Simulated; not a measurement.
# Li5NbO5: the cost of one run

Computed with an electronic-structure code (DFT PBE, scalar-relativistic, plane waves, PAW, unless a step's input says otherwise).

## 1. The structure to begin with

It takes space group C2/m (No. 12, monoclinic). Conventional cell: a = 9.864 Å, b = 4.065 Å, c = 5.885 Å, α = 90.00°, β = 108.89°, γ = 90.00°. Li (site symmetry m) has 4 O at 1.96 to 2.10 Å in its first shell of neighbours. Li (site symmetry m) is surrounded by 5 O at 2.02 to 2.30 Å. Li (site symmetry 2/m) is surrounded by 4 O at 1.98 to 2.16 Å. Nb (site symmetry 2/m) has 6 O at 2.01 to 2.03 Å in its first shell of neighbours. Around O (site symmetry m) lie 5 Li at 1.96 to 2.08 Å and 1 Nb at 2.01 Å. Around O (site symmetry m) lie 5 Li at 1.99 to 2.16 Å and 1 Nb at 2.01 Å. O (site symmetry 2/m) has 2 Nb at 2.03 Å and 4 Li at 2.30 to 2.40 Å in its first shell of neighbours.

Coordinates:

```cif
data_structure
_symmetry_space_group_name_H-M 'C2/m'
_symmetry_Int_Tables_number 12
_cell_length_a 9.8635
_cell_length_b 4.0652
_cell_length_c 5.8851
_cell_angle_alpha 90.000
_cell_angle_beta 108.893
_cell_angle_gamma 90.000
_cell_volume 223.26
loop_
_atom_site_label
_atom_site_type_symbol
_atom_site_symmetry_multiplicity
_atom_site_Wyckoff_symbol
_atom_site_fract_x
_atom_site_fract_y
_atom_site_fract_z
_atom_site_occupancy
Li1 Li 4 i 0.21296 0.50000 0.34367 1
Li2 Li 4 i 0.19228 0.50000 0.85975 1
Li3 Li 2 c 0.00000 0.00000 0.50000 1
Nb1 Nb 2 a 0.00000 0.00000 0.00000 1
O1 O 4 i 0.35496 0.50000 0.17469 1
O2 O 4 i 0.34208 0.50000 0.68251 1
O3 O 2 b 0.00000 0.50000 0.00000 1
```

The runs take a perfect supercell of 44 atoms; the defect goes to fractional position (0.160, 0.660, 0.355).

## 2. The perfect supercell

File input.yaml:

```yaml
crystal:
  lattice:
    - [-1.905607, 4.065214, 5.567991]
    - [-1.905607, -4.065214, 5.567991]
    - [7.957923, 0.0, 5.567991]
  atoms:
    - { symbol: Li, position: [0.315358, 0.815358, 0.212955] }
    - { symbol: Li, position: [0.815358, 0.315358, 0.212955] }
    - { symbol: Li, position: [0.315358, 0.315358, 0.712955] }
    - { symbol: Li, position: [0.815358, 0.815358, 0.712955] }
    - { symbol: Li, position: [0.583735, 0.083735, 0.192283] }
    - { symbol: Li, position: [0.083735, 0.583735, 0.192283] }
    - { symbol: Li, position: [0.583735, 0.583735, 0.692283] }
    - { symbol: Li, position: [0.083735, 0.083735, 0.692283] }
    - { symbol: Li, position: [0.25, 0.25, 0.0] }
    - { symbol: Li, position: [0.75, 0.75, 0.0] }
    - { symbol: Li, position: [0.25, 0.75, 0.5] }
    - { symbol: Li, position: [0.75, 0.25, 0.5] }
    - { symbol: Li, position: [0.916265, 0.916265, 0.307717] }
    - { symbol: Li, position: [0.416265, 0.416265, 0.307717] }
    - { symbol: Li, position: [0.916265, 0.416265, 0.807717] }
    - { symbol: Li, position: [0.416265, 0.916265, 0.807717] }
    - { symbol: Li, position: [0.184642, 0.184642, 0.287045] }
    - { symbol: Li, position: [0.684642, 0.684642, 0.287045] }
    - { symbol: Li, position: [0.184642, 0.684642, 0.787045] }
    - { symbol: Li, position: [0.684642, 0.184642, 0.787045] }
    - { symbol: Nb, position: [0.0, 0.0, 0.0] }
    - { symbol: Nb, position: [0.5, 0.5, 0.0] }
    - { symbol: Nb, position: [0.0, 0.5, 0.5] }
    - { symbol: Nb, position: [0.5, 0.0, 0.5] }
    - { symbol: O, position: [0.159864, 0.659864, 0.354961] }
    - { symbol: O, position: [0.659864, 0.159864, 0.354961] }
    - { symbol: O, position: [0.159864, 0.159864, 0.854961] }
    - { symbol: O, position: [0.659864, 0.659864, 0.854961] }
    - { symbol: O, position: [0.420214, 0.920214, 0.342078] }
    - { symbol: O, position: [0.920214, 0.420214, 0.342078] }
    - { symbol: O, position: [0.420214, 0.420214, 0.842078] }
    - { symbol: O, position: [0.920214, 0.920214, 0.842078] }
    - { symbol: O, position: [0.75, 0.25, 0.0] }
    - { symbol: O, position: [0.25, 0.75, 0.0] }
    - { symbol: O, position: [0.75, 0.75, 0.5] }
    - { symbol: O, position: [0.25, 0.25, 0.5] }
    - { symbol: O, position: [0.079786, 0.079786, 0.157922] }
    - { symbol: O, position: [0.579786, 0.579786, 0.157922] }
    - { symbol: O, position: [0.079786, 0.579786, 0.657922] }
    - { symbol: O, position: [0.579786, 0.079786, 0.657922] }
    - { symbol: O, position: [0.340136, 0.340136, 0.145039] }
    - { symbol: O, position: [0.840136, 0.840136, 0.145039] }
    - { symbol: O, position: [0.340136, 0.840136, 0.645039] }
    - { symbol: O, position: [0.840136, 0.340136, 0.645039] }
basis:
  ecutwfc: 420
  fft_grid_basis: typed
kpoints:
  mp_grid: { grid: [2, 2, 1] }
hamiltonian:
  xc: pbe
  pseudopotentials: { kind: paw }
scf:
  occupations: { method: gaussian, width: 0.05 }
output:
  forces: true
  stress: false
  eigenvalues: true
  bader: false
  write_density: true
  volumetric_format: npy
```

Started as:

```bash
dft run input.yaml --threads 4 --pin off --max-ram 10240MiB --backend cpu --events-out ev --progress --plain --runs-dir out
```

**Question.** How long does this run take on 4 threads of Intel Xeon Platinum 8259CL at 2.50GHz (Skylake/Cascade Lake), shared host, and how much memory does it need?

About 4.3 s, with a peak of 1.3 GiB.
